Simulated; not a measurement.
**KLuS2: response to strain**

KLuS2 is deformed so: equal xx and yy strain of -2 %. What stress and forces result, by LAPW, PAW and all-electron datasets made for the crystal?

Program: an electronic-structure code. Level of theory: DFT LDA, scalar-relativistic. These are calculated values, not measurements.

**1. The system as given**

Symmetry: R-3m, No. 166, trigonal system. Conventional cell: a = 3.949 Å, b = 3.949 Å, c = 21.871 Å, α = 90.00°, β = 90.00°, γ = 120.00°. K (site symmetry -3m) is surrounded by 6 S at 3.15 Å. Lu (site symmetry -3m) is surrounded by 6 S at 2.71 Å. Around S (site symmetry 3m) lie 3 Lu at 2.71 Å and 3 K at 3.15 Å.

As a file:

```
K Lu S
1.0
     1.97450    1.13998    7.29033
    -1.97450    1.13998    7.29033
     0.00000   -2.27996    7.29033
K Lu S
1 1 2
Direct
  0.00000 0.00000 0.00000
  0.50000 0.50000 0.50000
  0.23369 0.23369 0.23369
  0.76631 0.76631 0.76631
```

Atoms are numbered in the order of the input: K1, Lu2, S3, S4.

**2. After the deformation**

Space group R-3m before, R-3m after.

**3. Full-potential LAPW**

The input, input.yaml:

```yaml
crystal:
  lattice:
    - [1.9350112053, 1.1171792403, 7.29033]
    - [-1.9350112053, 1.1171792403, 7.29033]
    - [0.0, -2.2343584804, 7.29033]
  atoms:
    - { symbol: K, position: [0.0, 0.0, 0.0] }
    - { symbol: Lu, position: [0.5, 0.5, 0.5] }
    - { symbol: S, position: [0.23369, 0.23369, 0.23369] }
    - { symbol: S, position: [0.76631, 0.76631, 0.76631] }
kpoints:
  mp_grid: { grid: [7, 7, 7] }
  band_path:
    path:
      - [0.0, 0.0, 0.0]
      - [0.5, 0.5, 0.5]
      - [0.8176780807, 0.1823219193, 0.5]
      - [0.5, -0.1823219193, 0.1823219193]
      - [0.5, 0.0, 0.0]
      - [0.0, 0.0, 0.0]
      - [0.3411609597, -0.3411609597, 0.0]
      - [0.6588390404, 0.0, 0.3411609596]
      - [0.5, 0.0, 0.5]
    npoints: 5
scf:
  occupations: { method: fermi_dirac, width: 0.01 }
hamiltonian:
  xc: lda
  pseudopotentials: { kind: all_electron, lapw: { basis_error: 0.001 } }
output:
  forces: true
  stress: true
  eigenvalues: true
```

Launch:

```sh
> dft run input.yaml --threads 1 --pin off --max-ram 4096MiB --backend cpu --events-out ev --progress --plain --runs-dir out
```

What it wrote, cut to the lines that bear on the results:

```text
LAPW: plane waves up to 7.773 Å⁻¹, error target 1.0e-3 eV per atom; small_component_spin mean_spin; S in spheres of 1.136 Å, 14 of its electrons in bands, Dirac shells []; K in spheres of 1.537 Å, 9 of its electrons in bands, Dirac shells []; Lu in spheres of 1.537 Å, 35 of its electrons [...]
Pseudopotentials: kind: all_electron
Pseudopotential: K, LAPW, valence charge 9, Koelling and Harmon's equation, gaussian nucleus
Pseudopotential: Lu, LAPW, valence charge 35, Koelling and Harmon's equation, gaussian nucleus
Pseudopotential: S, LAPW, valence charge 14, Koelling and Harmon's equation, gaussian nucleus
Functional definition: SPW92
[...]
Crystal: 4 atoms, lattice volume = 94.559 Å³
Basis set: ecut = 230.19978753299054 eV, 763 PW (Γ), FFT grids on a1−a3, a2−a3, a3, exchange–correlation at level 2
Bands: 44, of which v1, the nominal top of the filled ones, is band 36 counted from 1 (35 counted from 0)
Symmetry: 12 space group operations
Space group: R-3m (ITA 166), of the structure as read, at distance tolerance 4.6e-5 Å
k-points: 44 of 343
[...]
SCF iter   1: F=—  HF=-434016.160946 eV  |F-HF|=—  |Δ(HF+E_count)|=         —  Δρ=3.79e-2  dr2=2.72e0  ethr=3.77e-3  ⟨swp⟩=2.0  Hψ=12653  notcnv=0
[...]
the basis was enlarged: its passes take 1.3 MiB over the memory plan, 1 of 1 planned eigensolver slots
[...]
SCF iter  10: F=-434015.120163 eV  HF=-434015.120163 eV  |F-HF|=8.32e-9  |Δ(HF+E_count)|=   9.66e-9  Δρ=3.19e-6  dr2=1.39e-8  ethr=1.37e-10  ⟨swp⟩=3.0  Hψ=5858  notcnv=0
[...]
NSCF: frozen V_eff on 41 k-points
SCF converged after 10 iterations
Free energy (F): -434015.120163 eV
[...]
E sigma→0 (E₀):  -434015.120163 eV
Fermi energy:    9.229128 eV
[...]
--- Forces (eV/Å), atoms counted from 1 ---
  atom   1  K      0.00000000     0.00000000     0.00000000
  atom   2  Lu     0.00000000     0.00000000     0.00000000
  atom   3  S      0.00000000    -0.00000000    -0.10397490
  atom   4  S      0.00000000     0.00000000     0.10397490
[...]
--- Stress (GPa, compression-positive) ---
       -1.146395       0.000000       0.000000
        0.000000      -1.146395      -0.000000
        0.000000      -0.000000      -2.575468
  P = ⅓ Tr σ = -1.6228 GPa (-16.228 kbar)
--- Band table (eV; the first three rows and the last of 44) ---
[...]
```

Wall time 55 s (1 thread of AMD EPYC 7R43 (Zen 3), shared host); peak memory 0.57 GiB.

Result: pressure -1.62 GPa; gap 1.92 eV, indirect from Γ to F; largest force 0.104 eV/Å.

**4. Frozen-core PAW**

The input, input.yaml:

```yaml
crystal:
  lattice:
    - [1.9350112053, 1.1171792403, 7.29033]
    - [-1.9350112053, 1.1171792403, 7.29033]
    - [0.0, -2.2343584804, 7.29033]
  atoms:
    - { symbol: K, position: [0.0, 0.0, 0.0] }
    - { symbol: Lu, position: [0.5, 0.5, 0.5] }
    - { symbol: S, position: [0.23369, 0.23369, 0.23369] }
    - { symbol: S, position: [0.76631, 0.76631, 0.76631] }
kpoints:
  mp_grid: { grid: [7, 7, 7] }
scf:
  occupations: { method: fermi_dirac, width: 0.01 }
hamiltonian:
  xc: lda
  pseudopotentials: { kind: paw }
output:
  forces: true
  stress: true
  eigenvalues: true
  efg: { contact_densities: true }
```

Launch:

```sh
> dft run input.yaml --threads 1 --pin off --max-ram 4096MiB --backend cpu --events-out ev --progress --plain --runs-dir out
```

What it wrote, cut to the lines that bear on the results:

```text
[...]
Lu: output.efg is read without spin–orbit coupling, which moves field gradients at and beside such atoms by some per cent and up to a factor of two; PAW files take it under magnetization.noncollinear and magnetization.spin_orbit
[...]
Pseudopotentials: kind: paw
Pseudopotential: K, paw, valence charge 9, recommended cutoff 420 eV (normal)
Pseudopotential: Lu, paw, valence charge 25, recommended cutoff 420 eV (normal)
Pseudopotential: S, paw, valence charge 6, recommended cutoff 420 eV (normal)
[... 1 set-up line as earlier in the session ...]
[...]
Crystal: 4 atoms, lattice volume = 94.559 Å³
Basis set: ecut = 420 eV, 1867 PW (Γ), FFT grids on a1−a3, a2−a3, a3
Bands: 28, of which v1, the nominal top of the filled ones, is band 23 counted from 1 (22 counted from 0)
[... 2 set-up lines as earlier in the session ...]
[...]
--- Stress (GPa, compression-positive) ---
       -1.152586       0.000000       0.000000
        0.000000      -1.152586      -0.000000
        0.000000      -0.000000      -2.582574
  P = ⅓ Tr σ = -1.6292 GPa (-16.292 kbar)
--- PAW observables at the nuclei: V_zz in 10²¹ V/m², potentials from the cell's mean, atoms counted from 1 ---
  atom   1  K  V_zz =    -2.161287   η = 0.0000   by run symmetry: allowed
            electrostatic potential = -2067.829408 V   contact ρ = 34517.394818 e/Å³
  atom   2  Lu V_zz =    +1.896182   η = 0.0000   by run symmetry: allowed
            electrostatic potential = -13864.239482 V   contact ρ = 6938580.589906 e/Å³
  atom   3  S  V_zz =    +0.198162   η = 0.0000   by run symmetry: allowed
            electrostatic potential = -1635.264739 V   contact ρ = 19601.348254 e/Å³
  atom   4  S  V_zz =    +0.198162   η = 0.0000   by run symmetry: allowed
            electrostatic potential = -1635.264739 V   contact ρ = 19601.348254 e/Å³
--- Band table (eV; the first three rows and the last of 44) ---
[... band rows left out ...]
[...]
```

It took 8.6 s on 1 thread of AMD EPYC 7R43 (Zen 3), shared host; peak memory 0.53 GiB.

In short: pressure -1.63 GPa; gap on the k mesh 1.97 eV (an odd mesh misses the zone boundary); largest force 0.105 eV/Å; Vzz K1 -2.16 (η = 0.00), Lu2 1.90 (η = 0.00), S3 0.20 (η = 0.00) (10²¹ V/m²).

**5. All-electron PAW on datasets made for the crystal**

input.yaml: that of step 4 with these lines changed.

```diff
@@ -16,3 +16,3 @@
   xc: lda
-  pseudopotentials: { kind: paw }
+  pseudopotentials: { kind: all_electron, datasets: crystal }
 output:
```

Launch:

```sh
> dft run input.yaml --threads 1 --pin off --max-ram 4096MiB --backend cpu --events-out ev --progress --plain --runs-dir out
```

What it wrote, cut to the lines that bear on the results:

```text
[...]
Lu: output.efg is read without spin–orbit coupling, which moves field gradients at and beside such atoms by some per cent and up to a factor of two; PAW files take it under magnetization.noncollinear and magnetization.spin_orbit
[...]
[... 1 set-up line as earlier in the session ...]
Pseudopotential: K, paw, valence charge 9, recommended cutoff 340 eV (normal), Koelling and Harmon's equation, gaussian nucleus
Pseudopotential: Lu, paw, valence charge 25, recommended cutoff 340 eV (normal), Koelling and Harmon's equation, gaussian nucleus
Pseudopotential: S, paw, valence charge 6, recommended cutoff 340 eV (normal), Koelling and Harmon's equation, gaussian nucleus
[... 1 set-up line as earlier in the session ...]
[...]
Crystal: 4 atoms, lattice volume = 94.559 Å³
Basis set: ecut = 340 eV, 1323 PW (Γ), FFT grids on a1−a3, a2−a3, a3
[...]
--- Stress (GPa, compression-positive) ---
       -1.146867       0.000000       0.000000
        0.000000      -1.146867      -0.000000
        0.000000      -0.000000      -2.575880
  P = ⅓ Tr σ = -1.6232 GPa (-16.232 kbar)
--- PAW observables at the nuclei: V_zz in 10²¹ V/m², potentials from the cell's mean, atoms counted from 1 ---
  atom   1  K  V_zz =    -2.170454   η = 0.0000   by run symmetry: allowed
            electrostatic potential = -2064.616529 V   contact ρ = 34557.131890 e/Å³
  atom   2  Lu V_zz =    +2.139066   η = 0.0000   by run symmetry: allowed
            electrostatic potential = -13858.384562 V   contact ρ = 6935330.830313 e/Å³
  atom   3  S  V_zz =    +0.199508   η = 0.0000   by run symmetry: allowed
            electrostatic potential = -1631.931455 V   contact ρ = 19619.121447 e/Å³
  atom   4  S  V_zz =    +0.199508   η = 0.0000   by run symmetry: allowed
            electrostatic potential = -1631.931455 V   contact ρ = 19619.121447 e/Å³
--- Band table (eV; the first three rows and the last of 44) ---
[... band rows left out ...]
[...]
```

It took 24 s on 1 thread of AMD EPYC 7R43 (Zen 3), shared host; peak memory 0.87 GiB.

Read from it: pressure -1.62 GPa; gap on the k mesh 1.97 eV (an odd mesh misses the zone boundary); largest force 0.104 eV/Å; Vzz K1 -2.17 (η = 0.00), Lu2 2.14 (η = 0.00), S3 0.20 (η = 0.00) (10²¹ V/m²).

**6. Side by side**

Stress (GPa, compression positive):

| method | xx | yy | zz | yz | xz | xy |
| --- | --- | --- | --- | --- | --- | --- |
| LAPW | -1.15 | -1.15 | -2.58 | 0.00 | 0.00 | 0.00 |
| PAW | -1.15 | -1.15 | -2.58 | 0.00 | 0.00 | 0.00 |
| crystal datasets | -1.15 | -1.15 | -2.58 | 0.00 | 0.00 | 0.00 |

Forces (eV/Å):

| atom | LAPW x | LAPW y | LAPW z | PAW x | PAW y | PAW z | crystal datasets x | crystal datasets y | crystal datasets z |
| --- | --- | --- | --- | --- | --- | --- | --- | --- | --- |
| K1 | 0.000 | 0.000 | 0.000 | 0.000 | 0.000 | 0.000 | 0.000 | 0.000 | 0.000 |
| Lu2 | 0.000 | 0.000 | 0.000 | 0.000 | 0.000 | 0.000 | 0.000 | 0.000 | 0.000 |
| S3 | 0.000 | 0.000 | -0.104 | 0.000 | 0.000 | -0.105 | 0.000 | 0.000 | -0.104 |
| S4 | 0.000 | 0.000 | 0.104 | 0.000 | 0.000 | 0.105 | 0.000 | 0.000 | 0.104 |

| method | pressure (GPa) | gap on the k mesh (eV) | largest force (eV/Å) | Vzz K1 (10²¹ V/m²) | Vzz Lu2 (10²¹ V/m²) | Vzz S3 (10²¹ V/m²) | SCF cycles, by the record's count |
| --- | --- | --- | --- | --- | --- | --- | --- |
| LAPW | -1.62 | 1.97 | 0.104 | – | – | – | 10 |
| PAW | -1.63 | 1.97 | 0.105 | -2.16 | 1.90 | 0.20 | 8 |
| crystal datasets | -1.62 | 1.97 | 0.104 | -2.17 | 2.14 | 0.20 | 10 |

**7. Outcome**

| quantity | value |
| --- | --- |
| pressure | LAPW -1.62, PAW -1.63, crystal datasets -1.62 GPa |
| largest shear or deviatoric stress (LAPW) | 0.95 GPa |

What this shows: The largest part of the stress beyond the pressure is 0.95 GPa in size, in the zz component; the atoms are carried along and not relaxed. No run of the undeformed cell stands beside it, so pressure and stress hold what the given cell had before the change, as far as its symmetry allows. PAW: stress within 0.01 GPa of LAPW, forces within 1 meV/Å. Crystal datasets: stress within 0.01 GPa of LAPW, forces within 1 meV/Å. Spin-orbit coupling is left out, though the cell holds Lu; in elements this heavy it can shift bands and gaps by tenths of an eV.

The gaps are Kohn-Sham values of a semilocal functional, not quasiparticle or optical gaps. Such gaps usually fall short of the measured ones.
